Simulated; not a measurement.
# Re: stress in a strained cell, part 2 of 2

Aim: deform Re (zz strain of +3 %) and compute stress, forces and field gradients with LAPW, PAW and all-electron datasets made for the crystal.

DFT LDA; a database cell (COD). «Crystal datasets» are all-electron PAW datasets made for this crystal. Earlier steps stand in the parts before.

### Step 5. Datasets made for this crystal

Contents of input.yaml:

```yaml
crystal:
  lattice:
    - [2.6029010724, 0.0, 0.0]
    - [-1.3014505362, 2.2541784522, 0.0]
    - [0.0, 0.0, 4.28686]
  atoms:
    - { symbol: Re, position: [0.3333333333, 0.6666666667, 0.25] }
    - { symbol: Re, position: [0.6666666667, 0.3333333333, 0.75] }
kpoints:
  mp_grid: { grid: [14, 14, 8] }
scf:
  occupations: { method: fermi_dirac, width: 0.05 }
hamiltonian:
  xc: lda
  pseudopotentials: { kind: all_electron, datasets: crystal }
output:
  forces: true
  stress: true
  eigenvalues: true
  efg: { contact_densities: true }
```

Started as:

```sh
> dft run input.yaml --threads 1 --pin off --max-ram 3072MiB --backend cpu --events-out ev --progress --plain --runs-dir out
```

Output:

```text
hamiltonian.pseudopotentials.datasets: crystal makes datasets for this crystal and solves the spheres of its atoms anew in each pass: cutoff 300.0 eV, the density's 1200.0 eV; for an error of 0.50 meV an atom under PBE, 1.0 meV for the cell; an energy difference from a run of another recipe may be off by several times the error for the cell, under r2SCAN by more, where some 0.1 meV an atom stays at smaller errors; Re in spheres of 1.296 Å, 15 of its electrons in bands, 14 on its site; only band paths and densities of states list, in semicore columns, the levels of the semicore shells that are solved separately: 4f of Re
band count auto-derived: 21 (N_el = 30.0; filled up to band 15; 19 by the electrons, moments and atoms)
Re: output.efg is read without spin–orbit coupling, which moves field gradients at and beside such atoms by some per cent and up to a factor of two; PAW files take it under magnetization.noncollinear and magnetization.spin_orbit
Engine: dft
Pseudopotentials: kind: all_electron
Pseudopotential: Re, paw, valence charge 29, recommended cutoff 300 eV (normal), Koelling and Harmon's equation, gaussian nucleus
Functional definition: SPW92
  exchange = slater_x
  correlation = pw_c
Crystal: 2 atoms, lattice volume = 25.153 Å³
Basis set: ecut = 300 eV, 313 PW (Γ)
Bands: 21, of which v1, the nominal top of the filled ones, is band 15 counted from 1 (14 counted from 0)
Symmetry: 24 space group operations
Space group: P63/mmc (ITA 194), of the structure as read, at distance tolerance 2.9e-5 Å
k-points: 120 of 1568
Non-local potential: Re, projectors of the file, l = 0: 2, l = 1: 2, l = 2: 2
PAW form: soft (Blöchl's): semilocal exchange-correlation on the pseudo side does not see the compensation charge
PAW one-centre angular grid: Re, 590 points (default); XC on its mesh's 1801 points in the sphere
Initial density: superposition of atomic densities (neutral atoms: chi_scale 0, normalization atom)
Initial wavefunctions: pseudopotential atomic-orbital guess
Functional: x = slater, c = lda
iter 1 solved again at ethr=9.64e-3 eV; its pass at ethr=1.00e-1 eV (dr2=2.89e0 eV) is discarded
SCF iter   1: F=—  HF=-907786.005054 eV  |F-HF|=—  |Δ(HF+E_count)|=         —  Δρ=1.14e-1  dr2=3.00e0  ethr=9.64e-3  ⟨swp⟩=2.4  Hψ=12951  notcnv=0
preconditioner: auto → none  [metal: Δε(μ)=0.023 eV  Ē_g=10.018 eV  σ=0.050 eV  W_gap=0.11  n_scr=8 (ndim 8)  ℏωp=27.7 eV  f_vac=0.000  D(μ)=1.14/eV (n_scr^D=8)  sad-step TF]
SCF iter   2: F=—  HF=-907785.193392 eV  |F-HF|=—  |Δ(HF+E_count)|=   8.12e-1  Δρ=6.98e-2  dr2=1.12e0  ethr=9.64e-3  ⟨swp⟩=2.0  Hψ=5040  notcnv=0
iter 3 solved again at ethr=2.49e-4 eV; its pass at ethr=3.75e-3 eV (dr2=7.46e-2 eV) is discarded
SCF iter   3: F=—  HF=-907784.719703 eV  |F-HF|=—  |Δ(HF+E_count)|=   4.74e-1  Δρ=1.89e-2  dr2=7.57e-2  ethr=2.49e-4  ⟨swp⟩=2.0  Hψ=12390  notcnv=0  defer=1
SCF iter   4: F=—  HF=-907784.730829 eV  |F-HF|=—  |Δ(HF+E_count)|=   1.11e-2  Δρ=4.08e-3  dr2=3.38e-3  ethr=2.49e-4  ⟨swp⟩=2.0  Hψ=5041  notcnv=0
SCF iter   5: F=—  HF=-907784.731988 eV  |F-HF|=—  |Δ(HF+E_count)|=   1.16e-3  Δρ=1.15e-3  dr2=2.65e-4  ethr=1.13e-5  ⟨swp⟩=2.0  Hψ=4372  notcnv=0
SCF iter   6: F=—  HF=-907784.733099 eV  |F-HF|=—  |Δ(HF+E_count)|=   1.11e-3  Δρ=2.33e-4  dr2=3.44e-6  ethr=8.84e-7  ⟨swp⟩=3.0  Hψ=7137  notcnv=0
SCF iter   7: F=—  HF=-907784.733099 eV  |F-HF|=—  |Δ(HF+E_count)|=   4.84e-7  Δρ=5.80e-5  dr2=3.33e-7  ethr=1.15e-8  ⟨swp⟩=2.0  Hψ=4372  notcnv=0
SCF iter   8: F=-907784.733099 eV  HF=-907784.733099 eV  |F-HF|=5.82e-10  |Δ(HF+E_count)|=   2.56e-9  Δρ=2.06e-6  dr2=2.90e-10  ethr=1.11e-9  ⟨swp⟩=3.0  Hψ=5009  notcnv=0
SCF 1 converged in 8 iterations: F = -907784.733115 eV  dr2 = 2.90e-10
  Residual-converged pass: ⟨swp⟩=3.0  Hψ=5250  notcnv=0  max |occ|·‖R‖ = 5.2e-6 eV (tolerance 5.3e-6 eV)  dr2=3.01e-10  dr2_onsite=8.51e-10  max |Δocc| = 2.8e-10
SCF converged after 8 iterations
Free energy (F): -907784.733115 eV
Harris-Foulkes:  -907784.733115 eV  (|F-HF|=5.82e-10)
Internal energy: -907784.723416 eV  (E = F + TS)
E sigma→0 (E₀):  -907784.728266 eV
Entropy (-TS):   -0.009699 eV (-4.850 meV/atom)
Past the cutoff: the bands carry plane waves up to 1.75 times it, of which those up to 1.5 times it add -0.000316 eV an atom, each by itself; the spheres take 0.000321 eV an atom off the energy for waves past 1.75 times it
By the cutoff:   a pressure is off by up to 0.010 GPa (1.2 times the spheres' own share and the shells' term, over an atom's volume, and 0.004 GPa: a bound that held against runs at twice the plane waves)
Past the cutoffs: a stress includes 0.0037 GPa for waves and charges beyond them, in addition to the slope of what the spheres take
In the spheres:  the bands' charges fall short by 7.0e-7 e at most (sound up to 1e-3), those of shells solved beside the bands by 2.3e-6 e (sound up to 5e-4)
Fermi energy:    36.309825 eV
--- Per-component energies (eV) ---
  The terms above E_closure are by the made datasets' own strengths, without shells solved beside the bands.
--- Forces (eV/Å), atoms counted from 1 ---
  atom   1  Re     0.00000000     0.00000000     0.00000000
  atom   2  Re     0.00000000    -0.00000000     0.00000000
  max |Σ_I F_I| component: 7.40e-17 eV/Å
--- Stress (GPa, compression-positive) ---
       75.351189       0.000000       0.000000
        0.000000      75.351189      -0.000000
        0.000000      -0.000000      59.914369
  P = ⅓ Tr σ = 70.2056 GPa (702.056 kbar)
  It holds what live shells' own plane waves past their cutoff add
--- PAW observables at the nuclei: V_zz in 10²¹ V/m², potentials from the cell's mean, atoms counted from 1 ---
  atom   1  Re V_zz =    -3.752314   η = 0.0000   by run symmetry: allowed
            electrostatic potential = -15144.320965 V   contact ρ = 9502267.435484 e/Å³
  atom   2  Re V_zz =    -3.752314   η = 0.0000   by run symmetry: allowed
            electrostatic potential = -15144.320965 V   contact ρ = 9502267.435484 e/Å³
--- Band table (eV; the first three rows and the last of 120) ---
  k-point 0: bands = ["-43.4582", "-43.2303", "-6.4309", "-4.6349", "-4.6349", "-4.4196", "-4.3743", "-4.3743", "25.4792", "28.4859", "33.9680", "34.2743", "34.2743", "35.2701", "35.2701", "36.6712", "36.6712", "37.3000", "40.4144"]
  k-point 1: bands = ["-43.4496", "-43.2391", "-6.3610", "-4.6251", "-4.6251", "-4.5041", "-4.3844", "-4.3844", "25.7015", "28.5231", "33.8481", "34.1891", "34.1891", "35.1394", "35.1394", "36.7085", "36.9612", "36.9612", "40.4418"]
  k-point 2: bands = ["-43.4253", "-43.2641", "-6.1595", "-4.7406", "-4.5972", "-4.5972", "-4.4130", "-4.4130", "26.3244", "28.5855", "33.5544", "34.0605", "34.0605", "34.8220", "34.8220", "35.3910", "37.6762", "37.6762", "40.4060"]
  k-point 119: bands = ["-43.1630", "-43.1630", "-6.0485", "-6.0485", "-5.5878", "-5.5878", "-4.7813", "-4.7813", "30.6047", "30.6047", "31.9681", "31.9681", "33.8944", "33.8944", "36.2961", "36.2961", "40.5657", "40.5657", "47.4426"]
```

Wall time 26 s (1 thread of Arm Neoverse V2, shared host); peak memory 0.87 GiB.

Read from it: pressure 70.21 GPa; no gap; Vzz Re1 -3.75 (η = 0.00) (10²¹ V/m²).

### Step 6. Side by side

Stress (GPa, compression positive):

```csv
method,xx,yy,zz,yz,xz,xy
LAPW,75.35,75.35,59.91,0.00,0.00,0.00
PAW,75.61,75.61,60.17,0.00,0.00,0.00
crystal datasets,75.35,75.35,59.91,0.00,0.00,0.00
```

| method | pressure (GPa) | Vzz Re1 (10²¹ V/m²) | SCF cycles, all passes |
| --- | --- | --- | --- |
| LAPW | 70.21 | – | 8 |
| PAW | 70.46 | -3.85 | 6 |
| crystal datasets | 70.21 | -3.75 | 8 |

### Step 7. Outcome

This closing draws on all 2 parts.

```
                                 quantity                                              value
                                 pressure  LAPW 70.21, PAW 70.46, crystal datasets 70.21 GPa
largest shear or deviatoric stress (LAPW)                                          10.29 GPa
```

**Reading.** The largest part of the stress beyond the pressure is 10.29 GPa in size, in the zz component; the atoms are carried along and not relaxed. No run of the undeformed cell stands beside it, so the pressure holds what the given cell had before the change. PAW: stress within 0.26 GPa of LAPW. Crystal datasets: stress within 0.01 GPa of LAPW. Spin-orbit coupling is left out, though the cell holds Re; in elements this heavy it can shift bands and gaps by tenths of an eV.
